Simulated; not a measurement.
# MnCo: competing magnetic orders, part 4 of 4

Aim: compare arrangements of the moments in a cell of MnCo: parallel, none, and patterns of up and down. The runs shown use PAW and LAPW. Its runs: parallel moments (PAW and LAPW); no spin polarisation (PAW); moments start +- (PAW and LAPW).

DFT PBE; a Materials Project cell. Earlier steps stand in the parts before.

## (6) Moments start +-, LAPW

File input.yaml:

```yaml
crystal:
  lattice:
    - [2.8536, 0.0, 0.0]
    - [0.0, 2.8536, 0.0]
    - [0.0, 0.0, 2.8536]
  atoms:
    - { symbol: Mn, position: [0.0, 0.0, 0.0], spin: 4.0 }
    - { symbol: Co, position: [0.5, 0.5, 0.5], spin: -2.0 }
magnetization:
  spin_polarized: true
kpoints:
  mp_grid: { grid: [13, 13, 13] }
scf:
  occupations: { method: fermi_dirac, width: 0.1 }
  lower_state_search: "off"
hamiltonian:
  xc: pbe
  pseudopotentials: { kind: all_electron, lapw: { basis_error: 0.001 } }
output:
  forces: true
  stress: true
  eigenvalues: true
  populations: true
```

Started as:

```
> dft run input.yaml --threads 1 --pin off --max-ram 3072MiB --backend cpu --events-out ev --progress --plain --runs-dir out
```

Standard output:

```text
Mn: projections on atomic orbitals take those of the free atom 1s2 2s2 2p6 3s2 3p6 3d5 4s2, of charge +0.00 (hamiltonian.pseudopotentials.projection_atoms)
Co: projections on atomic orbitals take those of the free atom 1s2 2s2 2p6 3s2 3p6 3d7 4s2, of charge +0.00 (hamiltonian.pseudopotentials.projection_atoms)
LAPW: plane waves up to 9.023 Å⁻¹, error target 1.0e-3 eV per atom; small_component_spin mean_spin; Mn in spheres of 1.230 Å, 15 of its electrons in bands, Dirac shells []; Co in spheres of 1.241 Å, 17 of its electrons in bands, Dirac shells []
Engine: dft
Pseudopotentials: kind: all_electron
Pseudopotential: Mn, LAPW, valence charge 15, Koelling and Harmon's equation, gaussian nucleus
Pseudopotential: Co, LAPW, valence charge 17, Koelling and Harmon's equation, gaussian nucleus
Functional definition: PBE
  parameter kappa = 0.804
  parameter beta = 0.06672455060314922
  exchange = pbe_x(kappa = kappa, mu = beta*pi^2/3)
  correlation = pbe_c(beta = beta)
Crystal: 2 atoms, lattice volume = 23.237 Å³
Basis set: ecut = 310.17505039439806 eV, 257 PW (Γ), exchange–correlation at level 2
Bands: 23, of which v1, the nominal top of the filled ones, is band 16 counted from 1 (15 counted from 0)
Symmetry: 48 space group operations
Space group: Pm-3m (ITA 221), of the structure as read, at distance tolerance 2.9e-5 Å
Magnetic group: BNS 221.92 (UNI 1594), of the structure as read, at distance tolerance 2.9e-5 Å
k-points: 84 of 2197
Non-local potential: Mn, projectors of the file, none
Non-local potential: Co, projectors of the file, none
Initial density: superposition of atomic densities (chi_scale 0.1, normalization cell)
Starting moments: Σ|m| = 6 μB on 2 of 2 sites
Initial wavefunctions: plane waves of lowest kinetic energy (no species holds an atomic orbital)
Functional: x = pbe(κ = 0.804, μ = 0.2195149727645171), c = pbe(β = 0.06672455060314922)
iter 1 solved again at ethr=3.22e-3 eV; its pass at ethr=1.00e-1 eV (dr2=1.03e0 eV) is discarded
SCF iter   1: F=—  HF=-69445.073377 eV  |F-HF|=—  |Δ(HF+E_count)|=         —  Δρ=6.10e-2 (↑6.10e-2 ↓1.79e-2)  dr2=1.03e0  dr2_m=2.77e-1  M=2.499 μB ∫|m|=4.341 μB  β_m=0.30  ethr=3.22e-3  ⟨swp⟩=2.0  Hψ=26937  notcnv=0
preconditioner: auto → none  [metal: Δε(μ)=0.003 eV  Ē_g=8.875 eV  σ=0.100 eV  W_gap=0.01  n_scr=6 (ndim 8)  ℏωp=30.8 eV  f_vac=0.000  D(μ)=3.47/eV (n_scr^D=56)  sad-step TF]
SCF iter   2: F=—  HF=-69446.235884 eV  |F-HF|=—  |Δ(HF+E_count)|=    1.16e0  Δρ=9.05e-2 (↑4.56e-2 ↓9.05e-2)  dr2=5.60e0  dr2_m=2.34e-1  M=1.216 μB ∫|m|=4.187 μB  β_m=0.30  ethr=3.22e-3  ⟨swp⟩=2.0  Hψ=11597  notcnv=0
SCF iter   3: F=—  HF=-69445.026457 eV  |F-HF|=—  |Δ(HF+E_count)|=    1.21e0  Δρ=3.45e-2 (↑3.45e-2 ↓1.77e-2)  dr2=2.00e-1  dr2_m=1.31e-1  M=2.476 μB ∫|m|=4.170 μB  β_m=0.30  ethr=3.22e-3  ⟨swp⟩=2.0  Hψ=11592  notcnv=0
iter 4 solved again at ethr=3.68e-5 eV; its pass at ethr=6.24e-4 eV (dr2=1.18e-2 eV) is discarded
SCF iter   4: F=—  HF=-69445.062870 eV  |F-HF|=—  |Δ(HF+E_count)|=   3.64e-2  Δρ=2.17e-2 (↑2.17e-2 ↓1.83e-2)  dr2=1.18e-2  dr2_m=8.40e-2  M=2.499 μB ∫|m|=4.062 μB  β_m=0.30  ethr=3.68e-5  ⟨swp⟩=2.0  Hψ=18324  notcnv=0
SCF iter   5: F=—  HF=-69445.113355 eV  |F-HF|=—  |Δ(HF+E_count)|=   5.05e-2  Δρ=2.04e-2 (↑1.49e-2 ↓2.04e-2)  dr2=1.62e-2  dr2_m=6.57e-2  M=2.575 μB ∫|m|=3.938 μB  β_m=0.30  ethr=3.68e-5  ⟨swp⟩=2.0  Hψ=10678  notcnv=0
SCF iter   6: F=—  HF=-69445.152687 eV  |F-HF|=—  |Δ(HF+E_count)|=   3.93e-2  Δρ=1.99e-2 (↑1.99e-2 ↓1.69e-2)  dr2=5.47e-3  dr2_m=7.17e-2  M=2.762 μB ∫|m|=3.785 μB  β_m=0.30  ethr=3.68e-5  ⟨swp⟩=2.0  Hψ=10692  notcnv=0
SCF iter   7: F=—  HF=-69445.195448 eV  |F-HF|=—  |Δ(HF+E_count)|=   4.28e-2  Δρ=1.85e-2 (↑1.85e-2 ↓1.78e-2)  dr2=3.98e-4  dr2_m=7.01e-2  M=2.902 μB ∫|m|=3.639 μB  β_m=0.30  ethr=1.71e-5  ⟨swp⟩=2.0  Hψ=10674  notcnv=0
SCF iter   8: F=—  HF=-69445.241314 eV  |F-HF|=—  |Δ(HF+E_count)|=   4.59e-2  Δρ=1.96e-2 (↑1.96e-2 ↓1.84e-2)  dr2=9.13e-4  dr2_m=7.71e-2  M=3.080 μB ∫|m|=3.560 μB  β_m=0.30  ethr=1.24e-6  ⟨swp⟩=2.8  Hψ=10889  notcnv=0
SCF iter   9: F=—  HF=-69445.294301 eV  |F-HF|=—  |Δ(HF+E_count)|=   5.30e-2  Δρ=2.13e-2 (↑2.13e-2 ↓1.96e-2)  dr2=1.74e-3  dr2_m=8.89e-2  M=3.280 μB ∫|m|=3.561 μB  β_m=0.30  ethr=1.24e-6  ⟨swp⟩=2.9  Hψ=10930  notcnv=0
SCF iter  10: F=—  HF=-69445.357171 eV  |F-HF|=—  |Δ(HF+E_count)|=   6.29e-2  Δρ=2.25e-2 (↑2.25e-2 ↓2.10e-2)  dr2=1.41e-3  dr2_m=1.01e-1  M=3.486 μB ∫|m|=3.637 μB  β_m=0.30  ethr=1.24e-6  ⟨swp⟩=3.0  Hψ=11018  notcnv=0
SCF iter  11: F=—  HF=-69445.428766 eV  |F-HF|=—  |Δ(HF+E_count)|=   7.16e-2  Δρ=2.27e-2 (↑2.27e-2 ↓2.18e-2)  dr2=5.61e-4  dr2_m=1.05e-1  M=3.671 μB ∫|m|=3.763 μB  β_m=0.30  ethr=1.24e-6  ⟨swp⟩=3.0  Hψ=11129  notcnv=0
SCF iter  12: F=—  HF=-69445.502849 eV  |F-HF|=—  |Δ(HF+E_count)|=   7.41e-2  Δρ=2.20e-2 (↑2.13e-2 ↓2.20e-2)  dr2=4.66e-4  dr2_m=9.98e-2  M=3.817 μB ∫|m|=3.888 μB  β_m=0.30  ethr=1.24e-6  ⟨swp⟩=3.0  Hψ=11183  notcnv=0
SCF iter  13: F=—  HF=-69445.573578 eV  |F-HF|=—  |Δ(HF+E_count)|=   7.07e-2  Δρ=2.23e-2 (↑1.80e-2 ↓2.23e-2)  dr2=1.06e-2  dr2_m=8.58e-2  M=3.910 μB ∫|m|=3.981 μB  β_m=0.30  ethr=1.24e-6  ⟨swp⟩=3.0  Hψ=11205  notcnv=0
SCF iter  14: F=—  HF=-69445.635760 eV  |F-HF|=—  |Δ(HF+E_count)|=   6.22e-2  Δρ=2.18e-2 (↑1.39e-2 ↓2.18e-2)  dr2=3.35e-2  dr2_m=6.65e-2  M=3.953 μB ∫|m|=4.033 μB  β_m=0.30  ethr=1.24e-6  ⟨swp⟩=2.9  Hψ=11175  notcnv=0
SCF iter  15: F=—  HF=-69445.678611 eV  |F-HF|=—  |Δ(HF+E_count)|=   4.29e-2  Δρ=1.89e-2 (↑1.14e-2 ↓1.89e-2)  dr2=2.85e-2  dr2_m=4.77e-2  M=3.977 μB ∫|m|=4.068 μB  β_m=0.30  ethr=1.24e-6  ⟨swp⟩=2.7  Hψ=11127  notcnv=0
Mixer restart at iter 15: flushing history
spin-set hold released at iteration 15 (site moments' squared step at or under half its running peak, from the soft ceiling on): the magnetisation degrees of freedom join the quasi-Newton model from the next iteration; the mixer history was flushed
SCF iter  16: F=—  HF=-69445.787216 eV  |F-HF|=—  |Δ(HF+E_count)|=   1.09e-1  Δρ=2.33e-2 (↑2.33e-2 ↓9.19e-3)  dr2=3.16e-1  dr2_m=1.93e-2  M=3.998 μB ∫|m|=4.078 μB  β_m=0.38  ethr=1.24e-6  ⟨swp⟩=3.0  Hψ=12243  notcnv=0
SCF iter  17: F=—  HF=-69448.162065 eV  |F-HF|=—  |Δ(HF+E_count)|=    2.37e0  Δρ=1.39e-1 (↑5.98e-2 ↓1.39e-1)  dr2=1.40e1  dr2_m=3.64e-1  M=3.419 μB ∫|m|=3.533 μB  β_m=0.02  ethr=1.24e-6  ⟨swp⟩=4.0  Hψ=15452  notcnv=0  recentre
SCF iter  18: F=—  HF=-69445.717732 eV  |F-HF|=—  |Δ(HF+E_count)|=    2.44e0  Δρ=1.35e-2 (↑1.35e-2 ↓8.28e-3)  dr2=1.48e-2  dr2_m=2.44e-2  M=4.003 μB ∫|m|=4.099 μB  β_m=0.02  ethr=1.24e-6  ⟨swp⟩=4.0  Hψ=15393  notcnv=0
SCF iter  19: F=—  HF=-69445.742493 eV  |F-HF|=—  |Δ(HF+E_count)|=         —  Δρ=1.03e-2 (↑1.03e-2 ↓7.34e-3)  dr2=4.22e-3  dr2_m=1.62e-2  M=4.012 μB ∫|m|=4.120 μB  β_m=0.10  ethr=1.24e-6  ⟨swp⟩=2.5  Hψ=10815  notcnv=0
the basis was enlarged: its passes take 1.2 MiB over the memory plan, 2 of 2 planned eigensolver slots
SCF iter  20: F=—  HF=-69445.786431 eV  |F-HF|=—  |Δ(HF+E_count)|=   4.39e-2  Δρ=4.73e-3 (↑1.85e-3 ↓4.73e-3)  dr2=4.42e-3  dr2_m=2.07e-3  M=4.044 μB ∫|m|=4.193 μB  β_m=0.13  ethr=1.24e-6  ⟨swp⟩=3.0  Hψ=12060  notcnv=0
SCF iter  21: F=—  HF=-69445.787709 eV  |F-HF|=—  |Δ(HF+E_count)|=   1.28e-3  Δρ=4.31e-3 (↑2.39e-3 ↓4.31e-3)  dr2=4.91e-3  dr2_m=1.83e-3  M=4.046 μB ∫|m|=4.204 μB  β_m=0.29  ethr=1.24e-6  ⟨swp⟩=2.0  Hψ=10518  notcnv=0
SCF iter  22: F=—  HF=-69445.787991 eV  |F-HF|=—  |Δ(HF+E_count)|=   2.82e-4  Δρ=3.58e-3 (↑1.74e-3 ↓3.58e-3)  dr2=3.60e-3  dr2_m=1.15e-3  M=4.042 μB ∫|m|=4.203 μB  β_m=0.45  ethr=1.24e-6  ⟨swp⟩=2.0  Hψ=10513  notcnv=0
SCF iter  23: F=—  HF=-69445.788346 eV  |F-HF|=—  |Δ(HF+E_count)|=   3.55e-4  Δρ=2.70e-3 (↑1.09e-3 ↓2.70e-3)  dr2=2.78e-3  dr2_m=4.89e-4  M=4.037 μB ∫|m|=4.204 μB  β_m=0.33  ethr=1.24e-6  ⟨swp⟩=2.3  Hψ=10557  notcnv=0
SCF iter  24: F=—  HF=-69445.788328 eV  |F-HF|=—  |Δ(HF+E_count)|=   1.79e-5  Δρ=2.22e-3 (↑9.22e-4 ↓2.22e-3)  dr2=1.78e-3  dr2_m=3.50e-4  M=4.036 μB ∫|m|=4.203 μB  β_m=0.18  ethr=1.24e-6  ⟨swp⟩=2.0  Hψ=10513  notcnv=0
SCF iter  25: F=—  HF=-69445.788625 eV  |F-HF|=—  |Δ(HF+E_count)|=   2.97e-4  Δρ=5.47e-4 (↑5.47e-4 ↓5.23e-4)  dr2=6.85e-5  dr2_m=5.12e-5  M=4.029 μB ∫|m|=4.192 μB  β_m=0.59  ethr=1.24e-6  ⟨swp⟩=2.1  Hψ=10526  notcnv=0
SCF iter  26: F=—  HF=-69445.788737 eV  |F-HF|=—  |Δ(HF+E_count)|=   1.12e-4  Δρ=2.98e-4 (↑2.98e-4 ↓2.40e-4)  dr2=8.19e-6  dr2_m=1.42e-5  M=4.029 μB ∫|m|=4.190 μB  β_m=0.76  ethr=2.14e-7  ⟨swp⟩=2.4  Hψ=10608  notcnv=0
SCF iter  27: F=—  HF=-69445.788809 eV  |F-HF|=—  |Δ(HF+E_count)|=   7.24e-5  Δρ=1.23e-4 (↑5.42e-5 ↓1.23e-4)  dr2=3.44e-6  dr2_m=1.34e-6  M=4.030 μB ∫|m|=4.188 μB  β_m=0.76  ethr=2.56e-8  ⟨swp⟩=3.0  Hψ=11546  notcnv=0
SCF iter  28: F=—  HF=-69445.788854 eV  |F-HF|=—  |Δ(HF+E_count)|=   4.42e-5  Δρ=4.24e-4 (↑2.27e-4 ↓4.24e-4)  dr2=1.50e-4  dr2_m=2.14e-6  M=4.030 μB ∫|m|=4.187 μB  β_m=0.44  ethr=1.07e-8  ⟨swp⟩=3.0  Hψ=11569  notcnv=0  recentre
SCF iter  29: F=—  HF=-69445.788812 eV  |F-HF|=—  |Δ(HF+E_count)|=   4.18e-5  Δρ=3.48e-5 (↑2.82e-5 ↓3.48e-5)  dr2=3.62e-7  dr2_m=1.58e-7  M=4.030 μB ∫|m|=4.187 μB  β_m=0.50  ethr=1.07e-8  ⟨swp⟩=2.7  Hψ=10757  notcnv=0
SCF iter  30: F=-69445.788813 eV  HF=-69445.788813 eV  |F-HF|=6.42e-8  |Δ(HF+E_count)|=   9.07e-7  Δρ=3.86e-6 (↑2.50e-6 ↓3.86e-6)  dr2=1.99e-9  dr2_m=1.51e-9  M=4.030 μB ∫|m|=4.187 μB  ethr=1.13e-9  ⟨swp⟩=3.0  Hψ=11217  notcnv=0
SCF 1 converged in 30 iterations: F = -69445.788813 eV  dr2 = 1.99e-9
SCF converged after 30 iterations
Magnetization: 4.0303 μB (18.0151 up, 13.9849 down)
Absolute magnetization: 4.1867 μB (∫|ρ↑−ρ↓|)
Spin contamination: 0.0936 ħ² per cell (⟨S²⟩ above its minimum at these occupations)
Per-site moments (μB) at R_I (Å): [(2.815139122981135, 1.2300578429919573), (1.2501902755056502, 1.241232212422225)]
Free energy (F): -69445.788813 eV
Harris-Foulkes:  -69445.788813 eV  (|F-HF|=6.42e-8)
Internal energy: -69445.731853 eV  (E = F + TS)
E sigma→0 (E₀):  -69445.760333 eV
Entropy (-TS):   -0.056960 eV (-28.480 meV/atom)
Fermi energy:    18.299365 eV
--- Per-component energies (eV) ---
  E_band       = -433.325399
  E_kinetic    = 70410.110693
  E_xc         = -3049.012400
  E_electrostatic = -136806.830145  (all electrons and nuclei)
  E_smearing   = -0.056960  (= −TS)
  E_closure    = 0.000000  (closes the sum)
  E_atoms      = -69428.025583  (free atoms, spherical and without spin; not in F)
  Σ components = -69445.788813   (vs F -69445.788813, Δ=0.00e0)
  Basis errors (estimates in eV, not in F): energy 2.8e-4 per atom: plane waves 2.3e-4 (1.2e-4 summed), levels above the bands 1.3e-42, relativity 1.6e-8, radial functions 5.2e-5, core shells 2.5e-8; eigenvalues (radial functions only) 1.7e-6; not estimated: angular momenta, meshes, grids; target (lapw.basis_error) 1.0e-3; muffin-tin radii Mn 1.230 Å, Co 1.241 Å
--- Forces (eV/Å), atoms counted from 1 ---
  atom   1  Mn    -0.00000000     0.00000000    -0.00000000
  atom   2  Co    -0.00000000     0.00000000     0.00000000
  max |Σ_I F_I| component: 3.02e-30 eV/Å
--- Stress (GPa, compression-positive) ---
       -0.054236       0.000000       0.000000
        0.000000      -0.054236       0.000000
        0.000000       0.000000      -0.054236
  P = ⅓ Tr σ = -0.0542 GPa (-0.542 kbar)
--- Band table (eV; the first three rows and the last of 168) ---
  k-point 0 ↑: bands = ["-77.3439", "-62.1028", "-40.5936", "-40.5936", "-40.5936", "-30.7866", "-30.7866", "-30.7866", "9.7567", "13.4950", "13.4950", "16.1245", "16.1245", "16.1245", "17.2336", "17.2336", "18.5608", "18.5608", "18.5608", "27.8014", "27.8014", "27.8014", "33.5941"]
  k-point 1 ↑: bands = ["-77.3437", "-62.1024", "-40.5956", "-40.5933", "-40.5933", "-30.7923", "-30.7863", "-30.7863", "9.8780", "13.5468", "13.5476", "16.1229", "16.1229", "16.1574", "17.1792", "17.2554", "18.4534", "18.4534", "18.5246", "26.9797", "28.0365", "28.0365", "33.6225"]
  k-point 2 ↑: bands = ["-77.3432", "-62.1011", "-40.6013", "-40.5926", "-40.5926", "-30.8082", "-30.7855", "-30.7855", "10.2357", "13.6915", "13.6996", "16.1226", "16.1226", "16.2540", "17.0186", "17.3179", "18.1674", "18.1674", "18.4185", "25.2596", "28.7041", "28.7041", "33.7102"]
  k-point 83 ↓: bands = ["-75.7607", "-58.9512", "-39.0958", "-39.0956", "-39.0956", "-27.8148", "-27.8148", "-27.8147", "15.9080", "15.9638", "15.9638", "16.6242", "16.6783", "16.6783", "19.2084", "19.2084", "21.1075", "21.1075", "26.0346", "26.9131", "26.9131", "27.8547", "28.4492"]
--- Löwdin populations: 2 sites ---
  site symbol       q [e]    m [muB]
     0     Mn     24.7524     2.9316
     1     Co     26.8141     1.2049
  spilling = 0.008336 (of n_electrons = 52.000000)
```

Run time: 76 s. Hardware: 1 thread of Intel Xeon Platinum 8488C (Sapphire Rapids), shared host; peak memory 0.59 GiB.

Read from it: total moment 4.03 μB; site moments Mn1 2.82, Co2 1.25 μB; pressure -0.05 GPa; no gap.

## (7) The series in one table

The reference is each method's run with parallel moments; energies are per magnetic atom (2 in the cell).

```
                 run  method  energy from the method's reference (meV/magnetic atom)  total moment (μB)  largest site moment (μB)  final signs, all atoms  cycles   time
    parallel moments    LAPW                                                     0.0               4.03                      2.82                      ++      17   48 s
    moments start +-    LAPW                                                     0.0               4.03                      2.82                      ++      30   76 s
    parallel moments     PAW                                                     0.0               4.03                      2.75                      ++      16  7.2 s
no spin polarisation     PAW                                                   423.1                  –                         –                       –       6  1.8 s
    moments start +-     PAW                                                     0.0               4.03                      2.75                      ++      27   10 s
```

Final signs are given up to a flip of all moments, with 0 for moments under 0.1 μB.

## (8) Outcome

The summary covers parts 1 to 4.

```
                                        quantity                  value
lowest state (LAPW), reached from several starts  Mn1 2.82, Co2 1.25 μB
 lowest state (PAW), reached from several starts  Mn1 2.75, Co2 1.26 μB
                     its gain over no spin (PAW)         846.1 meV/cell
```

In words: By LAPW the starts «moments start +-» and «parallel moments» end in one state, the lowest found. By PAW the starts «moments start +-» and «parallel moments» end in one state, the lowest found. A run can end in another pattern than it began with. Only this cell's orders were tried, so longer waves of spin are out of reach. The magnetic state is the one reached from the start moments in this cell; it needn't be the ground state. The k mesh (13×13×13) wasn't tested for convergence.
